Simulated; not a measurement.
**BGe+ (singlet): correlated methods under varied settings at distance Ge1–B2 = 4.787 Å**

Aim: run BGe+ (singlet) at one geometry under a spread of methods and options, and see what each costs and gives.

Computed with an electronic-structure code, Gaussian basis. Level: the settings change from run to run.

25 further runs of the same task are left out: 18 that didn't finish, 7 set aside as unsound or not needed.

**1. The system**

The geometry derives from a PBE0/def2-TZVP stationary point (not a proven minimum). One bond is set to the value named and the two fragments are kept rigid. No spin-orbit coupling is included. The filled d shell of Ge may be among the frozen orbitals whatever the setting's name suggests; the logs give the count.

2 atoms, charge 1, spin multiplicity 1.

Atoms are counted from 1 here; the program's logs count them from 0.

No contacts short enough for the rule that draws bonds.

**2. CASCI(2,6)/cc-pVDZ**

File in.yaml:

```yaml
crystal:
  periodic: [false, false, false]
  atoms:
    - {symbol: Ge, position_ang: [0.000000, 0.000000, 0.000000]}
    - {symbol: B, position_ang: [0.000000, 0.000000, 4.787000]}
basis:
  gaussian: {orbitals: cc-pVDZ}
total_charge: 1
correlation: {active_space: {window: {electrons: 2, orbitals: 6}, fixed_orbitals: true, states: [{multiplicity: 1, weights: [1, 1, 1, 0.5]}, {multiplicity: 3, weights: [1]}], root: 1}}
scf: {lower_state_search: off}
output: {forces: true}
```

The run is started by

```console
> dft run in.yaml --threads 1 --pin off --events-out ev --progress --plain --max-ram 2393MiB
```

What it wrote:

```text
Functional definition: HF
  name "HF"
  cite "Fock, Z. Phys. 61, 126 (1930) doi:10.1007/BF01340294"
  parent pbe
  exchange = exact_x
  correlation = 0
these checks for a lower state are left out or cut short: starts, cluster_reference, orbital_swaps, neighbouring_geometries, increment
729 factors; integrals over basis functions are off by at most 2.1e-7 eV
mean field evaluation 1: about -57129.7778 eV, gradient 6.9e0 eV
mean field evaluation 2: about -57129.7799 eV, gradient 6.9e0 eV
mean field evaluation 4: about -57130.1575 eV, gradient 4.4e-1 eV
mean field evaluation 8: about -57130.1611 eV, gradient 1.3e-4 eV
mean field -57130.16110778 eV, -2099.4946964969 hartree, gradient 1.0e-6 eV, S^2 0.000000; 0 other end points of the search recorded, 0 dependent functions left out
reference -57130.16110778 eV, -2099.4946964969 hartree; 18, 18 occupied and 23, 23 virtual orbitals, 729 factors
state -57131.08084301 eV, -2099.5284961431 hartree
state -57130.77364114 eV, -2099.5172066826 hartree
state -57130.77364114 eV, -2099.5172066826 hartree
state -57130.76344915 eV, -2099.5168321338 hartree
state -57131.11182822 eV, -2099.5296348287 hartree
the calculation of the forces begins
mean field evaluation 16: about -57130.1611 eV, gradient 1.0e-6 eV
Total energy: -57130.77364114 eV, -2099.5172066826 hartree
Atom 0 at     0.000000     0.000000     0.000000 Å, force     0.000000     0.000000     0.062030 eV/Å
Atom 1 at     0.000000     0.000000     4.787000 Å, force    -0.000000     0.000000    -0.062030 eV/Å
Dipole moment:    -0.000000     0.000000    -0.878936 e Å
Checks for a lower state left out: starts, cluster_reference, orbital_swaps, neighbouring_geometries, increment
```

Run time: 0.87 s. Hardware: 1 thread of Arm Neoverse V2, shared host.

From the report: 12 determinants; active occupations (of the averaged states) 0.96, 0.37, 0.25, 0.20, 0.19, 0.03.

**3. CCSD(T)/cc-pVTZ**

File in.yaml:

```yaml
crystal:
  periodic: [false, false, false]
  atoms:
    - {symbol: Ge, position_ang: [0.000000, 0.000000, 0.000000]}
    - {symbol: B, position_ang: [0.000000, 0.000000, 4.787000]}
basis:
  gaussian: {orbitals: cc-pVTZ}
total_charge: 1
magnetization: {spin_polarized: false}
hamiltonian: {xc: {name: PBE0}}
correlation: {method: ccsd_t, electrons: outside_noble_gas}
scf: {lower_state_search: off}
```

Same command.

What it wrote:

```text
Functional definition: PBE0
  name "PBE0"
  cite "Adamo & Barone, J. Chem. Phys. 110, 6158 (1999) doi:10.1063/1.478522"
  cite "Perdew, Burke & Ernzerhof, Phys. Rev. Lett. 77, 3865 (1996) doi:10.1103/PhysRevLett.77.3865"
  parent pbe
  parameter a = 0.25
  parameter kappa = 0.804
  parameter beta = 0.06672455060314922
  exchange = (1 - a)*pbe_x(kappa = kappa, mu = beta*pi^2/3) + a*exact_x
  correlation = pbe_c(beta = beta)
these checks for a lower state are left out or cut short: stability, starts, cluster_reference, orbital_swaps, neighbouring_geometries, increment
458 factors; integrals over basis functions are off by at most 4.9e-4 eV
mean field evaluation 1: about -57170.9992 eV, gradient 8.7e0 eV
mean field evaluation 2: about -57170.9973 eV, gradient 8.7e0 eV
mean field evaluation 4: about -57171.4684 eV, gradient 5.3e0 eV
mean field evaluation 8: about -57171.6568 eV, gradient 4.5e-2 eV
mean field evaluation 16: about -57171.6561 eV, gradient 2.3e-4 eV
mean field -57171.65608340 eV, -2101.0196087247 hartree, gradient 3.2e-6 eV, S^2 0.000000; 0 other end points of the search recorded, 0 dependent functions left out
15 core orbitals not correlated: weight in the atoms' cores, before any rotation towards them, 1.000 or more for the frozen orbitals, at most 0.000 for the correlated occupied ones
reference -57131.52199180 eV, -2099.5447080621 hartree; 3, 3 occupied and 55, 55 virtual orbitals, 458 factors
second order -3.83837623 eV of doubles, -0.41335799 eV of singles
cycle   1  -3.91008013 eV  change   -6.9e-1 eV  update   1.3e-1
cycle   2  -4.35018025 eV  change   -4.4e-1 eV  update   6.8e-2
cycle   3  -4.49934468 eV  change   -1.5e-1 eV  update   5.1e-2
cycle   4  -4.72896386 eV  change   -2.3e-1 eV  update   3.5e-2
cycle   5  -4.84623357 eV  change   -1.2e-1 eV  update   2.8e-2
cycle   6  -4.83393131 eV  change    1.2e-2 eV  update   1.8e-2
cycle   7  -4.85572986 eV  change   -2.2e-2 eV  update   9.9e-3
cycle   8  -4.85247253 eV  change    3.3e-3 eV  update   5.3e-3
cycle   9  -4.84378504 eV  change    8.7e-3 eV  update   4.0e-3
cycle  10  -4.84976359 eV  change   -6.0e-3 eV  update   3.6e-3
cycle  11  -4.85705225 eV  change   -7.3e-3 eV  update   1.1e-3
cycle  12  -4.85438383 eV  change    2.7e-3 eV  update   9.2e-4
cycle  13  -4.85435025 eV  change    3.4e-5 eV  update   3.7e-4
cycle  14  -4.85429172 eV  change    5.9e-5 eV  update   7.1e-5
cycle  15  -4.85437734 eV  change   -8.6e-5 eV  update   4.6e-5
cycle  16  -4.85438815 eV  change   -1.1e-5 eV  update   3.8e-5
cycle  17  -4.85440877 eV  change   -2.1e-5 eV  update   2.7e-5
cycle  18  -4.85438553 eV  change    2.3e-5 eV  update   1.8e-5
cycle  19  -4.85437236 eV  change    1.3e-5 eV  update   9.6e-6
cycle  20  -4.85436256 eV  change    9.8e-6 eV  update   5.3e-6
cycle  21  -4.85436226 eV  change    2.9e-7 eV  update   2.9e-6
cycle  22  -4.85436184 eV  change    4.3e-7 eV  update   1.2e-6
perturbative correction -0.41378845 eV, -0.0152064450 hartree
WARN: these amplitudes may be one of several solutions (largest doubles amplitude 0.46, level shift 3.86 eV)
Total energy: -57136.79014208 eV, -2099.7383090142 hartree
Checks for a lower state left out: stability, starts, cluster_reference, orbital_swaps, neighbouring_geometries, increment
```

Wall time 1.1 s (1 thread of Arm Neoverse V2, shared host).

From the report: correlation -5.2682 eV; T1 0.056; largest double amplitude 0.46. The orbitals are Kohn-Sham ones, so correlation energy and T1 don't compare with those on Hartree-Fock orbitals. The report flags that the cluster equations may have other roots.

**4. CCSDT on RHF/cc-pVDZ**

File in.yaml:

```yaml
crystal:
  periodic: [false, false, false]
  atoms:
    - {symbol: Ge, position_ang: [0.000000, 0.000000, 0.000000]}
    - {symbol: B, position_ang: [0.000000, 0.000000, 4.787000]}
basis:
  gaussian: {orbitals: cc-pVDZ}
total_charge: 1
magnetization: {spin_polarized: false}
correlation: {method: ccsdt, electrons: outside_noble_gas}
```

Same command.

What it wrote:

```text
Functional definition: HF
  name "HF"
  cite "Fock, Z. Phys. 61, 126 (1930) doi:10.1007/BF01340294"
  parent pbe
  exchange = exact_x
  correlation = 0
729 factors; integrals over basis functions are off by at most 2.1e-7 eV
mean field evaluation 1: about -57129.7778 eV, gradient 6.9e0 eV
mean field evaluation 2: about -57129.7799 eV, gradient 6.9e0 eV
mean field evaluation 4: about -57130.1575 eV, gradient 4.4e-1 eV
mean field evaluation 8: about -57130.1611 eV, gradient 1.3e-4 eV
mean field evaluation 16: about -57130.1547 eV, gradient 4.4e-1 eV
mean field evaluation 32: about -57129.2984 eV, gradient 2.9e-6 eV
mean field evaluation 64: about -57130.1585 eV, gradient 1.7e-1 eV
mean field evaluation 96: about -57130.1593 eV, gradient 5.1e-1 eV
mean field evaluation 128: about -57129.4517 eV, gradient 4.3e-3 eV
mean field evaluation 160: about -57129.2280 eV, gradient 6.3e-4 eV
mean field evaluation 192: about -57130.0114 eV, gradient 1.8e0 eV
mean field evaluation 224: about -57129.5299 eV, gradient 2.2e0 eV
mean field evaluation 256: about -57129.2280 eV, gradient 6.6e-4 eV
mean field -57130.16110778 eV, -2099.4946964969 hartree, gradient 1.0e-6 eV, S^2 0.000000; 13 other end points of the search recorded, 0 dependent functions left out; unrestricted orbitals would lower it
mean field evaluation 288: about -57129.5150 eV, gradient 6.8e-1 eV
mean field evaluation 320: about -57129.4517 eV, gradient 2.8e-2 eV
mean field evaluation 352: about -57131.7723 eV, gradient 3.3e-1 eV
mean field evaluation 384: about -57131.7878 eV, gradient 1.9e-1 eV
mean field evaluation 416: about -57130.0198 eV, gradient 9.0e0 eV
mean field evaluation 448: about -57131.7797 eV, gradient 6.5e-1 eV
mean field evaluation 480: about -57131.7372 eV, gradient 1.2e0 eV
mean field evaluation 512: about -57131.6111 eV, gradient 2.5e-2 eV
mean field evaluation 544: about -57131.7589 eV, gradient 3.1e-1 eV
mean field evaluation 576: about -57130.0669 eV, gradient 6.7e0 eV
mean field evaluation 608: about -57131.6110 eV, gradient 2.8e-2 eV
mean field evaluation 640: about -57129.2307 eV, gradient 4.2e0 eV
mean field evaluation 672: about -57129.4517 eV, gradient 8.4e-7 eV
mean field evaluation 704: about -57129.4517 eV, gradient 7.6e-5 eV
determinant -57130.16110778 eV, -2099.4946964969 hartree, with singles and doubles -57134.32073637 eV, -2099.6475600280 hartree
determinant -57129.45168545 eV, -2099.4686257071 hartree, with singles and doubles -57133.15552233 eV, -2099.6047392018 hartree
determinant -57129.29842226 eV, -2099.4629933889 hartree, with singles and doubles -57131.85009209 eV, -2099.5567655255 hartree
determinant -57129.22795255 eV, -2099.4604036748 hartree, with singles and doubles -57132.70934162 eV, -2099.5883423633 hartree
unrestricted determinant -57131.80171022 eV, -2099.5549875244 hartree, S^2 1.0167
15 core orbitals not correlated: weight in the atoms' cores, before any rotation towards them, 1.000 or more for the frozen orbitals, at most 0.000 for the correlated occupied ones
reference -57130.16110778 eV, -2099.4946964969 hartree; 3, 3 occupied and 23, 23 virtual orbitals, 729 factors
second order -2.66263298 eV of doubles, -0.00000000 eV of singles
cycle   1  -3.15828039 eV  change   -6.6e-1 eV  update   2.1e-1
cycle   2  -3.53162317 eV  change   -3.7e-1 eV  update   1.6e-1
cycle   3  -4.15333155 eV  change   -6.2e-1 eV  update   1.2e-1
cycle   4  -4.33370758 eV  change   -1.8e-1 eV  update   8.0e-2
cycle   5  -4.45138337 eV  change   -1.2e-1 eV  update   5.5e-2
cycle   6  -4.58121419 eV  change   -1.3e-1 eV  update   4.2e-2
cycle   7  -4.52040026 eV  change    6.1e-2 eV  update   2.3e-2
cycle   8  -4.50998795 eV  change    1.0e-2 eV  update   2.8e-2
cycle   9  -4.54767483 eV  change   -3.8e-2 eV  update   1.4e-2
cycle  10  -4.53981677 eV  change    7.9e-3 eV  update   2.1e-2
cycle  11  -4.54822800 eV  change   -8.4e-3 eV  update   8.2e-3
cycle  12  -4.55295713 eV  change   -4.7e-3 eV  update   3.2e-3
cycle  13  -4.55243367 eV  change    5.2e-4 eV  update   2.4e-3
cycle  14  -4.55288685 eV  change   -4.5e-4 eV  update   7.1e-4
cycle  15  -4.55292349 eV  change   -3.7e-5 eV  update   5.7e-4
cycle  16  -4.55285905 eV  change    6.4e-5 eV  update   5.3e-4
cycle  17  -4.55263618 eV  change    2.2e-4 eV  update   5.0e-4
cycle  18  -4.55252460 eV  change    1.1e-4 eV  update   3.9e-4
cycle  19  -4.55259115 eV  change   -6.7e-5 eV  update   3.0e-4
cycle  20  -4.55281421 eV  change   -2.2e-4 eV  update   2.2e-4
cycle  21  -4.55287895 eV  change   -6.5e-5 eV  update   6.8e-5
cycle  22  -4.55289064 eV  change   -1.2e-5 eV  update   4.5e-5
cycle  23  -4.55289618 eV  change   -5.5e-6 eV  update   2.8e-5
cycle  24  -4.55289707 eV  change   -9.0e-7 eV  update   2.1e-5
cycle  25  -4.55289234 eV  change    4.7e-6 eV  update   8.3e-6
cycle  26  -4.55289064 eV  change    1.7e-6 eV  update   5.8e-6
cycle  27  -4.55289164 eV  change   -1.0e-6 eV  update   3.5e-6
cycle  28  -4.55289279 eV  change   -1.2e-6 eV  update   2.5e-6
cycle  29  -4.55289496 eV  change   -2.2e-6 eV  update   1.8e-6
cycle  30  -4.55289588 eV  change   -9.2e-7 eV  update   1.4e-6
cycle  31  -4.55289556 eV  change    3.2e-7 eV  update   8.5e-7
cycle  32  -4.55289558 eV  change   -2.0e-8 eV  update   7.3e-7
cycle  33  -4.55289590 eV  change   -3.2e-7 eV  update   6.9e-7
cycle  34  -4.55289619 eV  change   -2.9e-7 eV  update   5.9e-7
cycle  35  -4.55289574 eV  change    4.5e-7 eV  update   6.4e-7
cycle  36  -4.55289573 eV  change    9.8e-9 eV  update   4.0e-7
cycle  37  -4.55289554 eV  change    1.9e-7 eV  update   2.9e-7
cycle  38  -4.55289569 eV  change   -1.5e-7 eV  update   3.0e-7
cycle  39  -4.55289595 eV  change   -2.5e-7 eV  update   1.7e-7
WARN: these amplitudes may be one of several solutions (largest doubles amplitude 0.89, level shift 0.87 eV)
Total energy: -57134.71400373 eV, -2099.6620123369 hartree
```

It took 7 s on 1 thread of Arm Neoverse V2, shared host.

From the report: correlation -4.5529 eV; T1 0.227; largest double amplitude 0.89. The report flags that the cluster equations may have other roots.

**5. HF/def2-SVP**

File in.yaml:

```yaml
crystal:
  periodic: [false, false, false]
  atoms:
    - {symbol: Ge, position_ang: [0.000000, 0.000000, 0.000000]}
    - {symbol: B, position_ang: [0.000000, 0.000000, 4.787000]}
basis:
  gaussian: {orbitals: def2-SVP}
total_charge: 1
magnetization: {spin_polarized: true, initial_magnetization: 0}
hamiltonian: {xc: hf, pseudopotentials: {relativity: scalar}}
accuracy: high
output: {forces: true, orbitals: {seedname: orbitals}}
```

Launched as before.

What it wrote:

```text
Functional definition: HF
  name "HF"
  cite "Fock, Z. Phys. 61, 126 (1930) doi:10.1007/BF01340294"
  parent pbe
  exchange = exact_x
  correlation = 0
725 factors; integrals over basis functions are off by at most 4.4e-9 eV
mean field evaluation 1: about -57589.0260 eV, gradient 5.9e0 eV
mean field evaluation 2: about -57589.0278 eV, gradient 5.9e0 eV
mean field evaluation 4: about -57589.4308 eV, gradient 4.6e-1 eV
mean field evaluation 8: about -57589.4339 eV, gradient 9.6e-4 eV
mean field evaluation 16: about -57589.4339 eV, gradient 1.6e-5 eV
mean field evaluation 32: about -57591.0881 eV, gradient 9.0e-2 eV
mean field evaluation 64: about -57591.1053 eV, gradient 5.1e-1 eV
mean field evaluation 96: about -57591.1234 eV, gradient 8.5e-2 eV
mean field evaluation 128: about -57590.9108 eV, gradient 2.8e0 eV
mean field evaluation 160: about -57590.9321 eV, gradient 1.5e0 eV
mean field evaluation 192: about -57590.9645 eV, gradient 1.6e-1 eV
mean field evaluation 224: about -57590.9701 eV, gradient 1.2e-1 eV
mean field evaluation 256: about -57590.0937 eV, gradient 2.0e0 eV
mean field evaluation 288: about -57590.9695 eV, gradient 3.1e-1 eV
mean field evaluation 320: about -57590.3364 eV, gradient 1.4e0 eV
mean field evaluation 352: about -57589.4339 eV, gradient 4.8e-6 eV
mean field -57591.15234165 eV, -2116.4358118704 hartree, gradient 2.3e-8 eV, S^2 1.014535; 11 other end points of the search recorded, 0 dependent functions left out
the calculation of the forces begins
reference -57591.15234165 eV, -2116.4358118704 hartree; 18, 18 occupied and 28, 28 virtual orbitals, 725 factors
Total energy: -57591.15234165 eV, -2116.4358118704 hartree
Relativity: scalar
Atom 0 at     0.000000     0.000000     0.000000 Å, force     0.000000     0.000000     0.180028 eV/Å
Atom 1 at     0.000000     0.000000     4.787000 Å, force    -0.000000    -0.000000    -0.180028 eV/Å
Dipole moment:     0.000000     0.000000    -0.370736 e Å
```

It took 3.9 s on 1 thread of Arm Neoverse V2, shared host.

From the report: ⟨S²⟩ of the determinant 1.015 (pure singlet: 0.00). The determinant is far from a pure spin state, so its energy mixes those of several spin states (harmless only where they are near-degenerate, as at dissociation).

**6. CISD/cc-pVDZ**

File in.yaml:

```yaml
crystal:
  periodic: [false, false, false]
  atoms:
    - {symbol: Ge, position_ang: [0.000000, 0.000000, 0.000000]}
    - {symbol: B, position_ang: [0.000000, 0.000000, 4.787000]}
basis:
  gaussian: {orbitals: cc-pVDZ}
total_charge: 1
correlation: {active_space: {ras: {orbitals: [3, 0, 23], electrons: 6, max_holes: 2, max_particles: 2}, fixed_orbitals: true}}
accuracy: high
```

Same command.

What it wrote:

```text
Functional definition: HF
  name "HF"
  cite "Fock, Z. Phys. 61, 126 (1930) doi:10.1007/BF01340294"
  parent pbe
  exchange = exact_x
  correlation = 0
714 factors; integrals over basis functions are off by at most 4.4e-9 eV
mean field evaluation 1: about -57129.7757 eV, gradient 6.9e0 eV
mean field evaluation 2: about -57129.7803 eV, gradient 6.9e0 eV
mean field evaluation 4: about -57130.1573 eV, gradient 4.4e-1 eV
mean field evaluation 8: about -57130.1611 eV, gradient 1.3e-4 eV
mean field evaluation 16: about -57128.9969 eV, gradient 5.7e0 eV
mean field evaluation 32: about -57129.3855 eV, gradient 1.4e0 eV
mean field evaluation 64: about -57130.1067 eV, gradient 2.0e0 eV
mean field evaluation 96: about -57129.0544 eV, gradient 6.6e0 eV
mean field -57130.16110790 eV, -2099.4946965013 hartree, gradient 2.0e-8 eV, S^2 0.000000; 11 other end points of the search recorded, 0 dependent functions left out
reference -57130.16110790 eV, -2099.4946965013 hartree; 18, 18 occupied and 23, 23 virtual orbitals, 714 factors
state -57133.78104164 eV, -2099.6277266127 hartree
Total energy: -57133.78104164 eV, -2099.6277266127 hartree
```

Wall time 1.6 s (1 thread of Arm Neoverse V2, shared host).

From the report: 1,870 determinants.

**7. HF/def2-SVP**

File in.yaml:

```yaml
crystal:
  periodic: [false, false, false]
  atoms:
    - {symbol: Ge, position_ang: [0.000000, 0.000000, 0.000000]}
    - {symbol: B, position_ang: [0.000000, 0.000000, 4.787000]}
basis:
  gaussian: {orbitals: def2-SVP}
total_charge: 1
magnetization: {spin_polarized: false}
hamiltonian: {xc: hf}
accuracy: high
output: {forces: true, orbitals: {seedname: orbitals}}
```

The command is unchanged.

What it wrote:

```text
Functional definition: HF
  name "HF"
  cite "Fock, Z. Phys. 61, 126 (1930) doi:10.1007/BF01340294"
  parent pbe
  exchange = exact_x
  correlation = 0
728 factors; integrals over basis functions are off by at most 4.5e-9 eV
mean field evaluation 1: about -57122.5281 eV, gradient 8.4e0 eV
mean field evaluation 2: about -57122.5341 eV, gradient 8.4e0 eV
mean field evaluation 4: about -57122.9361 eV, gradient 6.6e-1 eV
mean field evaluation 8: about -57122.9402 eV, gradient 4.7e-2 eV
mean field evaluation 16: about -57122.9402 eV, gradient 2.6e-8 eV
mean field evaluation 32: about -57122.2068 eV, gradient 7.9e-1 eV
mean field evaluation 64: about -57122.2845 eV, gradient 8.9e-1 eV
mean field -57122.94023125 eV, -2099.2293341789 hartree, gradient 2.6e-8 eV, S^2 0.000000; 3 other end points of the search recorded, 0 dependent functions left out
the calculation of the forces begins
reference -57122.94023125 eV, -2099.2293341789 hartree; 18, 18 occupied and 28, 28 virtual orbitals, 728 factors
Total energy: -57122.94023125 eV, -2099.2293341789 hartree
Atom 0 at     0.000000     0.000000     0.000000 Å, force     0.000000    -0.000000     0.585109 eV/Å
Atom 1 at     0.000000     0.000000     4.787000 Å, force    -0.000000     0.000000    -0.585109 eV/Å
Dipole moment:     0.000000    -0.000000     2.537757 e Å
```

Wall time 0.81 s (1 thread of Arm Neoverse V2, shared host).

**8. MP2 on RHF/def2-TZVP**

File in.yaml:

```yaml
crystal:
  periodic: [false, false, false]
  atoms:
    - {symbol: Ge, position_ang: [0.000000, 0.000000, 0.000000]}
    - {symbol: B, position_ang: [0.000000, 0.000000, 4.787000]}
basis:
  gaussian: {orbitals: def2-TZVP}
total_charge: 1
magnetization: {spin_polarized: false}
correlation: {method: mp2, electrons: outside_noble_gas}
accuracy: high
scf: {lower_state_search: off}
```

The command is unchanged.

What it wrote:

```text
Functional definition: HF
  name "HF"
  cite "Fock, Z. Phys. 61, 126 (1930) doi:10.1007/BF01340294"
  parent pbe
  exchange = exact_x
  correlation = 0
these checks for a lower state are left out or cut short: stability, starts, cluster_reference, orbital_swaps, neighbouring_geometries, increment
913 factors; integrals over basis functions are off by at most 4.4e-9 eV
mean field evaluation 1: about -57130.7609 eV, gradient 8.8e0 eV
mean field evaluation 2: about -57130.7661 eV, gradient 8.8e0 eV
mean field evaluation 4: about -57131.0743 eV, gradient 8.0e-1 eV
mean field evaluation 8: about -57131.0778 eV, gradient 5.3e-2 eV
mean field evaluation 16: about -57131.0778 eV, gradient 1.5e-8 eV
mean field -57131.07777949 eV, -2099.5283835608 hartree, gradient 1.2e-8 eV, S^2 0.000000; 0 other end points of the search recorded, 0 dependent functions left out
15 core orbitals not correlated: weight in the atoms' cores, before any rotation towards them, 1.000 or more for the frozen orbitals, at most 0.000 for the correlated occupied ones
reference -57131.07777949 eV, -2099.5283835608 hartree; 3, 3 occupied and 61, 61 virtual orbitals, 913 factors
second order -3.05061094 eV of doubles, -0.00000000 eV of singles
Total energy: -57134.12839043 eV, -2099.6404914452 hartree
Checks for a lower state left out: stability, starts, cluster_reference, orbital_swaps, neighbouring_geometries, increment
```

Wall time 0.72 s (1 thread of Arm Neoverse V2, shared host).

(Part 1 of 2 ends here.)
